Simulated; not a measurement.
**Hf3N2: properties at the relaxed cell**

This session takes Hf3N2 and sets out to compute bands, density of states and charges and compare with the cell as listed.

Method: DFT PBE, scalar-relativistic, plane waves, PAW.

1 further run of the same task is left out (set aside as unsound or not needed).

## 1. The structure to begin with

The structure is trigonal, space group R-3m (No. 166). The conventional cell has a = 3.226 Å, b = 3.226 Å, c = 23.387 Å, α = 90.00°, β = 90.00°, γ = 120.00°. Around Hf (site symmetry 3m) lie 3 N at 2.30 Å. Hf (site symmetry -3m) is surrounded by 6 N at 2.27 Å. Around N (site symmetry 3m) lie 6 Hf at 2.27 to 2.30 Å.

As a file:

```cif
data_structure
_symmetry_space_group_name_H-M 'P 1'
_symmetry_Int_Tables_number 1
_cell_length_a 8.0150
_cell_length_b 8.0150
_cell_length_c 8.0150
_cell_angle_alpha 23.216
_cell_angle_beta 23.216
_cell_angle_gamma 23.216
_cell_volume 70.24
loop_
_atom_site_label
_atom_site_type_symbol
_atom_site_fract_x
_atom_site_fract_y
_atom_site_fract_z
_atom_site_occupancy
Hf1 Hf 0.77929 0.77929 0.77929 1
Hf2 Hf 0.22071 0.22071 0.22071 1
Hf3 Hf 0.00000 0.00000 0.00000 1
N1 N 0.61149 0.61149 0.61149 1
N2 N 0.38851 0.38851 0.38851 1
```

It goes back to an entry of the Materials Project, which need not be the stable form.

This cell was relaxed beforehand with the same method: volume 14.05 Å³/atom, gap on the mesh none (metal).

## 2. Bands, states and charges

input.yaml

```yaml
crystal:
  lattice:
    - [1.6127649204, 0.9311302609, 7.7956450325]
    - [-1.6127649204, 0.9311302609, 7.7956450325]
    - [0.0, -1.8622605218, 7.7956450325]
  atoms:
    - { symbol: Hf, position: [0.7792855443, 0.7792855443, 0.7792855443] }
    - { symbol: Hf, position: [0.2207144557, 0.2207144557, 0.2207144557] }
    - { symbol: Hf, position: [0.0, 0.0, 0.0] }
    - { symbol: "N", position: [0.6114926721, 0.6114926721, 0.6114926721] }
    - { symbol: "N", position: [0.3885073279, 0.3885073279, 0.3885073279] }
basis:
  ecutwfc: 420
kpoints:
  mp_grid: { grid: [12, 12, 12] }
  band_path:
    path:
      - [[0.0, 0.0, 0.0], [0.5, 0.5, 0.5], [0.82382235, 0.17617765, 0.5]]
      - [[0.5, -0.17617765, 0.17617765], [0.5, 0.0, 0.0], [0.0, 0.0, 0.0], [0.33808883, -0.33808883, 0.0]]
      - [[0.66191117, 0.0, 0.33808883], [0.5, 0.0, 0.5], [0.0, 0.0, 0.0]]
    npoints: 14
hamiltonian:
  xc: pbe
scf:
  occupations: { method: gaussian, width: 0.1 }
  n_extra_bands: 12
output:
  forces: true
  stress: true
  eigenvalues: true
  populations: true
  dos: { projected: true, de: 0.02, nscf_kmesh: { grid: [18, 18, 18] } }
  bader: true
  write_density: true
  write_potential: true
  elf: true
  volumetric_format: npy
```

Command:

```console
dft run input.yaml --threads 1 --pin off --max-ram 2560MiB --backend cpu --events-out ev --progress --plain --runs-dir out
```

The program printed:

```text
Warning: RAYON_NUM_THREADS=1 ignored (pool sized by the plan → 1); use --threads N
basis.fft_grid_basis auto: the FFT boxes are laid along the combinations [[1, -1, 0], [0, 1, 0], [0, -1, 1]] of the cell's own vectors, 3.226, 8.015 and 3.226 Å long. The dense box has 24×54×24 points. Along the cell's own vectors, as sized, it would have 54×54×54, 5.06 times as many. Of the 12 symmetry operations that the crystal satisfies within crystal.symmetry.tolerance (time reversal apart; of a slab, those that keep its plane) the dense box along the cell's own vectors carries 12, and the one as laid loses 8 of those. basis.fft_grid_basis: typed keeps the cell's own vectors: state it where this run's energies or levels are differenced outside the engine with another run's, or held beside a run that keeps those vectors. Those combinations have planes normal to reciprocal vector 3, as the cell's own vectors have. Each planar average written beside output.write_density, output.write_potential has a row for each plane of the box: 24. The volumetric files lie along those combinations, not along the cell's own vectors: a cube or XSF file states them, and fields.json those of NumPy files.
scf.n_extra_bands = 12 over 44 filled bands (N_el = 88.0): the run solves 56 bands
Engine: dft, x86_64-unknown-linux-gnu
Pseudopotentials: kind: paw
Pseudopotential: Hf, paw, valence charge 26, recommended cutoff 420 eV (normal), Hf.paw
Pseudopotential: N, paw, valence charge 5, recommended cutoff 420 eV (normal), N.paw
Functional definition: PBE
  parameter kappa = 0.804
  parameter beta = 0.06672455060314922
  exchange = pbe_x(kappa = kappa, mu = beta*pi^2/3)
  correlation = pbe_c(beta = beta)
Crystal: 5 atoms, lattice volume = 70.240 Å³
Basis set: ecut = 420 eV, 1401 PW (Γ), FFT grids on a1−a2, a2, −a2+a3, exchange–correlation on 48×108×48 points (8 copies of the dense FFT grid, shifted against one another)
Bands: 56, of which v1, the nominal top of the filled ones, is band 44 counted from 1 (43 counted from 0)
Symmetry: 12 space group operations
Space group: R-3m (ITA 166), of the structure as read, at distance tolerance 4.1e-5 Å
k-points: 189 of 1728
Non-local potential: Hf, projectors of the file, l = 0: 3, l = 1: 2, l = 2: 2, l = 3: 3
Non-local potential: N, projectors of the file, l = 0: 2, l = 1: 2, l = 2: 1
PAW form: soft (Blöchl's): semilocal exchange-correlation on the pseudo side does not see the compensation charge
PAW one-centre angular grid: Hf, 590 points (default); XC on 64 Gauss nodes
PAW one-centre angular grid: N, 110 points (default); XC on 64 Gauss nodes
Initial density: superposition of atomic densities (neutral atoms: chi_scale 0, normalization atom), corrected by the library's trained network
Initial wavefunctions: pseudopotential atomic-orbital guess
Functional: x = pbe(κ = 0.804, μ = 0.2195149727645171), c = pbe(β = 0.06672455060314922)
SCF iter   1: F=—  HF=-47939.188355 eV  |F-HF|=—  |Δ(HF+E_count)|=         —  Δρ=8.84e-3  dr2=3.16e-1  ethr=1.77e-3  ⟨swp⟩=4.9  Hψ=31881  notcnv=0  defer=118
preconditioner: auto → Kerker (q_TF=auto, 2.833 Å⁻¹)  [metal: Δε(μ)=0.016 eV  Ē_g=18.517 eV  σ=0.100 eV  W_gap=0.09  n_scr=30 (ndim 8)  ℏωp=40.1 eV  f_vac=0.000  D(μ)=1.25/eV (n_scr^D=4)]
SCF iter   2: F=—  HF=-47939.166130 eV  |F-HF|=—  |Δ(HF+E_count)|=   2.22e-2  Δρ=5.14e-3  dr2=1.39e-1  ethr=3.59e-4  ⟨swp⟩=1.0  Hψ=12292  notcnv=0  defer=264
SCF iter   3: F=—  HF=-47939.153610 eV  |F-HF|=—  |Δ(HF+E_count)|=   1.25e-2  Δρ=2.52e-3  dr2=1.19e-2  ethr=1.58e-4  ⟨swp⟩=2.1  Hψ=16105  notcnv=0  defer=264
SCF iter   4: F=—  HF=-47939.149085 eV  |F-HF|=—  |Δ(HF+E_count)|=   4.52e-3  Δρ=1.07e-3  dr2=1.27e-3  ethr=1.35e-5  ⟨swp⟩=2.0  Hψ=17714  notcnv=0  defer=264
SCF iter   5: F=—  HF=-47939.148812 eV  |F-HF|=—  |Δ(HF+E_count)|=   2.73e-4  Δρ=4.76e-4  dr2=4.04e-4  ethr=1.45e-6  ⟨swp⟩=2.0  Hψ=15139  notcnv=0  defer=264
SCF iter   6: F=—  HF=-47939.148665 eV  |F-HF|=—  |Δ(HF+E_count)|=   1.47e-4  Δρ=1.11e-4  dr2=1.94e-5  ethr=4.60e-7  ⟨swp⟩=2.0  Hψ=15145  notcnv=0  defer=264
SCF iter   7: F=—  HF=-47939.148701 eV  |F-HF|=—  |Δ(HF+E_count)|=   3.67e-5  Δρ=8.41e-5  dr2=5.25e-6  ethr=2.20e-8  ⟨swp⟩=2.1  Hψ=19128  notcnv=0  defer=1120
SCF iter   8: F=—  HF=-47939.148698 eV  |F-HF|=—  |Δ(HF+E_count)|=   3.13e-6  Δρ=4.92e-5  dr2=1.67e-6  ethr=5.96e-9  ⟨swp⟩=2.7  Hψ=18445  notcnv=0  defer=1123
SCF iter   9: F=—  HF=-47939.148697 eV  |F-HF|=—  |Δ(HF+E_count)|=   1.48e-6  Δρ=1.66e-5  dr2=2.57e-7  ethr=1.89e-9  ⟨swp⟩=2.0  Hψ=17554  notcnv=0  defer=1123
SCF iter  10: F=-47939.148697 eV  HF=-47939.148697 eV  |F-HF|=1.87e-8  |Δ(HF+E_count)|=   7.64e-8  Δρ=5.37e-6  dr2=2.75e-8  ethr=1.14e-10  ⟨swp⟩=15.8  Hψ=90853  notcnv=0
SCF 1 converged in 10 iterations: F = -47939.148697 eV  dr2 = 2.75e-8
  Residual-converged pass: ⟨swp⟩=1.0  Hψ=11343  notcnv=0  max |occ|·‖R‖ = 7.1e-9 eV (tolerance 1.0e-8 eV)  dr2=2.75e-8  dr2_onsite=9.63e-9  max |Δocc| = 3.3e-11
NSCF: frozen V_eff on 101 k-points
NSCF: frozen V_eff on 580 k-points
SCF converged after 10 iterations
Free energy (F): -47939.148697 eV
Harris-Foulkes:  -47939.148697 eV  (|F-HF|=1.87e-8)
Internal energy: -47939.141993 eV  (E = F + TS)
E sigma→0 (E₀):  -47939.145345 eV
Entropy (-TS):   -0.006704 eV (-1.341 meV/atom)
Fermi energy:    21.492214 eV
--- Per-component energies (eV) ---
  E_band       = 330.412521
  E_kinetic    = 1532.048618
  E_local      = -14831.710243  (includes V_loc(G=0)·N_el)
  E_nonlocal   = -3641.531198
  E_hartree    = 6996.863280
  E_xc         = -1022.133526
  E_vxc        = -954.128948  (∫ρ·V_xc dr)
  E_paw        = -21036.642705  (= ΣΔE_a)
  E_vpaw       = 4232.009216  (= ΣTr[D̂ρ^β])
  E_aug_tail   = 0.000190  (compensation charges beyond the density's cutoff)
  E_ewald      = -15936.036409
  E_smearing   = -0.006704  (= −TS)
  E_closure    = -0.000000  (closes the sum)
  Σ components = -47939.148697   (vs F -47939.148697, Δ=0.00e0)
--- Forces (eV/Å), atoms counted from 1 ---
  atom   1  Hf     0.00000000     0.00000000     0.00039029
  atom   2  Hf    -0.00000000    -0.00000000    -0.00039029
  atom   3  Hf     0.00000000     0.00000000     0.00000000
  atom   4  N     -0.00000000    -0.00000000     0.00017254
  atom   5  N      0.00000000     0.00000000    -0.00017254
  max |Σ_I F_I| component: 6.36e-18 eV/Å
--- Stress (GPa, compression-positive) ---
        0.001989       0.000000       0.000000
        0.000000       0.001989      -0.000000
        0.000000      -0.000000       0.006346
  P = ⅓ Tr σ = 0.0034 GPa (0.034 kbar)
--- Band table (eV; the first three rows and the last of 189) ---
  k-point 0: bands = ["-41.1210", "-40.2804", "-40.2478", "-10.0674", "-9.6119", "-9.6119", "-9.2769", "-8.7850", "-8.7242", "-8.7242", "-8.6623", "-8.6623", "5.0095", "6.3696", "8.9539", "8.9544", "8.9544", "9.0036", "9.0036", "9.0093", "9.0254", "9.7755", "9.7854", "9.7854", "9.7903", "9.7911", "9.7911", "9.8053", "9.8094", "9.8249", "9.8249", "9.8349", "9.8349", "9.8608", "9.8626", "13.7442", "16.2776", "16.2776", "16.4430", "18.0031", "18.0031", "18.4166", "21.7997", "22.0491", "22.2761", "22.2761", "23.3430", "23.3430", "23.5722", "23.5722", "24.1920", "25.0865", "25.6632", "25.6632", "25.8958", "27.2960"]
  k-point 1: bands = ["-41.1185", "-40.2777", "-40.2461", "-10.0562", "-9.6641", "-9.6219", "-9.2569", "-8.8089", "-8.7416", "-8.7348", "-8.7023", "-8.6691", "5.1103", "6.3522", "8.9558", "8.9570", "8.9572", "9.0007", "9.0031", "9.0101", "9.0209", "9.7789", "9.7837", "9.7871", "9.7906", "9.7927", "9.7933", "9.8071", "9.8134", "9.8234", "9.8240", "9.8337", "9.8344", "9.8572", "9.8588", "13.9243", "15.9352", "16.3299", "16.8141", "17.3355", "17.9111", "18.8284", "21.1299", "22.0816", "22.4237", "22.4851", "23.2330", "23.2361", "24.0050", "24.0926", "24.3824", "24.9911", "25.6346", "25.6877", "25.9179", "26.9068"]
  k-point 2: bands = ["-41.1120", "-40.2702", "-40.2415", "-10.0253", "-9.7960", "-9.6489", "-9.2119", "-8.8947", "-8.8170", "-8.7631", "-8.7587", "-8.6880", "5.3809", "6.3033", "8.9615", "8.9643", "8.9664", "8.9931", "9.0008", "9.0097", "9.0116", "9.7807", "9.7880", "9.7915", "9.7918", "9.7986", "9.7992", "9.8093", "9.8190", "9.8220", "9.8245", "9.8314", "9.8319", "9.8473", "9.8500", "14.4123", "15.6534", "16.3713", "16.4485", "17.1534", "17.6963", "19.1687", "20.3567", "21.5562", "22.8508", "22.9669", "23.4916", "23.4984", "23.7647", "24.8496", "24.9522", "25.3479", "25.7612", "25.7960", "26.0089", "26.3609"]
  k-point 188: bands = ["-41.1209", "-40.2808", "-40.2474", "-10.0971", "-9.6120", "-9.6120", "-9.1525", "-8.8818", "-8.7232", "-8.7232", "-8.6632", "-8.6632", "5.0763", "6.2874", "8.9528", "8.9544", "8.9544", "9.0027", "9.0036", "9.0036", "9.0254", "9.7729", "9.7794", "9.7880", "9.7880", "9.7890", "9.7890", "9.7893", "9.8264", "9.8264", "9.8328", "9.8328", "9.8387", "9.8608", "9.8626", "14.0528", "15.6637", "16.3176", "16.3176", "17.9125", "17.9125", "19.8001", "20.5564", "21.9731", "21.9731", "22.8503", "23.0308", "24.2000", "24.2000", "24.4085", "24.4085", "25.1388", "25.1388", "25.1544", "25.2740", "25.2740"]
--- Löwdin populations: 5 sites ---
  site symbol       q [e]
     0     Hf     25.5822
     1     Hf     25.5822
     2     Hf     25.2504
     3      N      5.6760
     4      N      5.6760
  spilling = 0.002651 (of n_electrons = 88.000000)
--- Bader charges: 5 sites ---
  site symbol  charge [e]  shift [e]
     0     Hf      0.8858     0.0006
     1     Hf      0.8858     0.0006
     2     Hf      2.0015     0.0021
     3      N     -1.8866     0.0016
     4      N     -1.8866     0.0016
  estimated error of the sums over rays = 3.4e-4 e
```

It took 1.7 min on 1 thread of Intel Xeon 6975P-C (Granite Rapids), shared host; peak memory 1.4 GiB.

Site by site:

```tsv
atom	Löwdin electrons	Bader charge (e)	Bader volume (Å³)
Hf1	25.58	+0.89	17.4
Hf2	25.58	+0.89	17.4
Hf3	25.25	+2.00	11.3
N4	5.68	-1.89	12.0
N5	5.68	-1.89	12.0
```

The Löwdin counts miss 0.23 of the 88 electrons, which the atomic orbitals do not span, so they are no charges.

bands.tsv at the labelled points (eV, zero at the Fermi level; the bands nearest the Fermi level):

```
point  band 41  band 42  band 43  band 44  band 45  band 46  band 47  band 48
    Γ    -3.49    -3.08     0.31     0.56     0.78     0.78     1.85     1.85
    T    -3.58    -1.69    -0.94     0.48     0.48     1.36     1.54     2.71
   H2    -4.83    -1.26    -0.73    -0.61     1.65     1.94     1.96     2.98
   H0    -4.83    -1.26    -0.73    -0.61     1.65     1.94     1.96     2.98
    L    -3.87    -2.34    -0.97    -0.48    -0.41     2.75     3.20     4.07
    Γ    -3.49    -3.08     0.31     0.56     0.78     0.78     1.85     1.85
   S0    -4.83    -1.25    -0.72    -0.62     1.71     1.79     2.07     2.88
   S2    -4.83    -1.25    -0.72    -0.62     1.71     1.79     2.07     2.88
    F    -3.98    -2.88    -0.91    -0.29     0.58     1.82     3.15     3.97
    Γ    -3.49    -3.08     0.31     0.56     0.78     0.78     1.85     1.85
```

Counts of states by energy window (eV from the Fermi level), total and by projection:

```
from  to  total  Hf 6s  Hf 5d  N 2p
  -7  -6   1.97   0.26   0.52  1.09
  -6  -5   4.53   0.22   1.28  2.88
  -5  -4   4.11   0.06   1.10  2.78
  -4  -3   0.56   0.00   0.12  0.42
  -3  -2   1.22   0.28   0.73  0.14
  -2  -1   1.88   0.23   1.42  0.16
  -1   0   2.87   0.13   2.33  0.25
   0   1   1.57   0.03   1.30  0.19
   1   2   2.10   0.04   1.72  0.26
   2   3   3.44   0.09   2.83  0.35
```

The solved bands begin to run out at 3.8 eV, so nothing above is shown.

Below -7 eV lie 71 or so more states.

The maps below are laid out on this run's own conventional cell (a, b, c = 3.226, 3.226, 23.387 Å).

Density in a lattice plane of the grid's cell (edges 3.23 and 23.39 Å, at 0.000 of the third edge), which holds Hf and N.

Ten even steps from '0' (0.13 e/Å³) to '9' (35.44 e/Å³):
```
000000
000000
000000
310001
100000
000000
000000
000000
000000
000000
000000
000000
000000
000000
100000
310001
000000
000000
000000
930003
```
Columns run along the first of these edges and rows up along the second, over one cell in 6 and 20 even steps from the bottom left corner. Atoms in the plane (fractional): Hf at (0.00, 0.78), Hf at (0.00, 0.22), Hf at (0.00, 0.00), N at (0.00, 0.61), N at (0.00, 0.39).

ELF in the same plane.

Ten even steps from '0' (0.10) to '9' (0.84):
```
005850
610101
861016
970407
840404
111111
850105
394049
100300
763236
100300
394049
850105
111111
840404
970407
861016
610101
005850
891019
```
Columns run along the first of these edges and rows up along the second, over one cell in 6 and 20 even steps from the bottom left corner. Atoms in the plane (fractional): Hf at (0.00, 0.78), Hf at (0.00, 0.22), Hf at (0.00, 0.00), N at (0.00, 0.61), N at (0.00, 0.39).

Both are smooth fields of the valence electrons: close to the nuclei they are not physical.

Outside the cores ELF peaks at 0.85 between the atoms, 1.9 Å from Hf; 0.82 in the shell around N, 0.6 Å from N.

## 3. Changed: hubbard.sites [{species: Hf, l: d, u_eff: 6.0}], hubbard.double_counting fll, lower_state_search standard

input.yaml

```yaml
crystal:
  lattice:
    - [1.6127649204, 0.9311302609, 7.7956450325]
    - [-1.6127649204, 0.9311302609, 7.7956450325]
    - [0.0, -1.8622605218, 7.7956450325]
  atoms:
    - { symbol: Hf, position: [0.7792855443, 0.7792855443, 0.7792855443] }
    - { symbol: Hf, position: [0.2207144557, 0.2207144557, 0.2207144557] }
    - { symbol: Hf, position: [0.0, 0.0, 0.0] }
    - { symbol: "N", position: [0.6114926721, 0.6114926721, 0.6114926721] }
    - { symbol: "N", position: [0.3885073279, 0.3885073279, 0.3885073279] }
basis:
  ecutwfc: 420
kpoints:
  mp_grid: { grid: [12, 12, 12] }
hamiltonian:
  xc: pbe
  hubbard: { sites: [{ species: Hf, l: d, u_eff: 6.0 }], double_counting: fll }
scf:
  occupations: { method: gaussian, width: 0.1 }
  lower_state_search: standard
output:
  forces: true
  eigenvalues: true
  stress: true
```

Command:

```console
dft run input.yaml --threads 1 --pin off --max-ram 2560MiB --backend cpu --events-out ev --progress --plain --runs-dir out
```

The program printed, shortened:

```text
Warning: RAYON_NUM_THREADS=1 ignored (pool sized by the plan → 1); use --threads N
[...]
Hf: projections on atomic orbitals take those of the free atom [Kr 4d10] 4f14 5s2 5p6 5d2 6s2, of charge +0.00 (hamiltonian.pseudopotentials.projection_atoms); the dataset's partial waves leave at most 4.9e-5 of an orbital's norm unspanned inside its sphere
N: projections on atomic orbitals take those of the free atom [He] 2s2 2p3, of charge +0.00 (hamiltonian.pseudopotentials.projection_atoms); the dataset's partial waves leave at most 9.3e-9 of an orbital's norm unspanned inside its sphere
[...]
[... 4 set-up lines as earlier in the session ...]
[...]
Crystal: 5 atoms, lattice volume = 70.240 Å³
[...]
SCF iter  12: F=-47920.899777 eV  HF=-47920.899777 eV  |F-HF|=9.43e-9  |Δ(HF+E_count)|=   1.29e-8  Δρ=4.65e-6  dr2=1.40e-8  ethr=1.14e-10  ⟨swp⟩=13.0  Hψ=52997  notcnv=0
[...]
SCF converged after 12 iterations
Free energy (F): -47920.899777 eV
[...]
E sigma→0 (E₀):  -47920.896503 eV
Entropy (-TS):   -0.006548 eV (-1.310 meV/atom)
Fermi energy:    22.585350 eV
[...]
--- Forces (eV/Å), atoms counted from 1 ---
  atom   1  Hf     0.00000000     0.00000000     0.41823428
  atom   2  Hf    -0.00000000    -0.00000000    -0.41823428
  atom   3  Hf     0.00000000     0.00000000     0.00000000
  atom   4  N     -0.00000000    -0.00000000     0.24825069
  atom   5  N      0.00000000     0.00000000    -0.24825069
[...]
--- Stress (GPa, compression-positive) ---
        8.548727       0.000000       0.000000
        0.000000       8.548727      -0.000000
        0.000000      -0.000000       9.172655
  P = ⅓ Tr σ = 8.7567 GPa (87.567 kbar)
--- Band table (eV; the first three rows and the last of 189) ---
[...]
Occupation matrices written to <dir>
```

It took 31 s on 1 thread of Intel Xeon 6975P-C (Granite Rapids), shared host; peak memory 1.2 GiB.

```tsv
run	ending	energy change	pressure (GPa)	gap (eV)	force (eV/Å)	cycles	time
step 2	converged	0	0.0	0.00	0.00	10	1.7 min
variant	converged	+3.65 eV/atom (U changed: no physical gain or loss)	8.8	0.00	0.42	12	31 s
```

Changing the Hubbard U and search for lower states moves the energy by +3.65 eV/atom, and the pressure goes from 0.0 to 8.8 GPa and the largest force goes from 0.00 to 0.42 eV/Å. The U term adds an energy of its own, so the shift says nothing about which run is better.

## 4. Back to the database's cell

input.yaml

```yaml
crystal:
  lattice:
    - [1.5994260774, 0.9234290764, 7.7548432223]
    - [-1.5994260774, 0.9234290764, 7.7548432223]
    - [0.0, -1.8468581527, 7.7548432223]
  atoms:
    - { symbol: Hf, position: [0.77941866, 0.77941866, 0.77941866] }
    - { symbol: Hf, position: [0.22058134, 0.22058134, 0.22058134] }
    - { symbol: Hf, position: [0.0, 0.0, 0.0] }
    - { symbol: "N", position: [0.61191553, 0.61191553, 0.61191553] }
    - { symbol: "N", position: [0.38808447, 0.38808447, 0.38808447] }
basis:
  ecutwfc: 420
kpoints:
  mp_grid: { grid: [12, 12, 12] }
hamiltonian:
  xc: pbe
scf:
  occupations: { method: gaussian, width: 0.1 }
output:
  forces: true
  stress: true
  eigenvalues: true
  populations: true
```

Command:

```console
dft run input.yaml --threads 1 --pin off --max-ram 2560MiB --backend cpu --events-out ev --progress --plain --runs-dir out
```

The program printed, shortened:

```text
[...]
SCF converged after 10 iterations
Free energy (F): -47939.123556 eV
[...]
E sigma→0 (E₀):  -47939.120298 eV
Entropy (-TS):   -0.006517 eV (-1.303 meV/atom)
Fermi energy:    21.994300 eV
[...]
--- Forces (eV/Å), atoms counted from 1 ---
  atom   1  Hf     0.00000000     0.00000000     0.02643279
  atom   2  Hf     0.00000000    -0.00000000    -0.02643279
  atom   3  Hf     0.00000000     0.00000000     0.00000000
  atom   4  N     -0.00000000    -0.00000000    -0.18233736
  atom   5  N     -0.00000000     0.00000000     0.18233736
[...]
--- Stress (GPa, compression-positive) ---
        5.203555       0.000000      -0.000000
        0.000000       5.203555      -0.000000
       -0.000000      -0.000000       4.537702
  P = ⅓ Tr σ = 4.9816 GPa (49.816 kbar)
--- Band table (eV; the first three rows and the last of 189) ---
[...]
--- Löwdin populations: 5 sites ---
  site symbol       q [e]
     0     Hf     25.5918
     1     Hf     25.5918
     2     Hf     25.2589
     3      N      5.6654
     4      N      5.6654
  spilling = 0.002576 (of n_electrons = 88.000000)
```

It took 22 s on 1 thread of Intel Xeon 6975P-C (Granite Rapids), shared host; peak memory 0.73 GiB.

Per atom:

```tsv
atom	Löwdin electrons
Hf1	25.59
Hf2	25.59
Hf3	25.26
N4	5.67
N5	5.67
```

The Löwdin counts miss 0.23 of the 88 electrons, which the atomic orbitals do not span, so they are no charges.

(Part 1 of 2 ends here.)
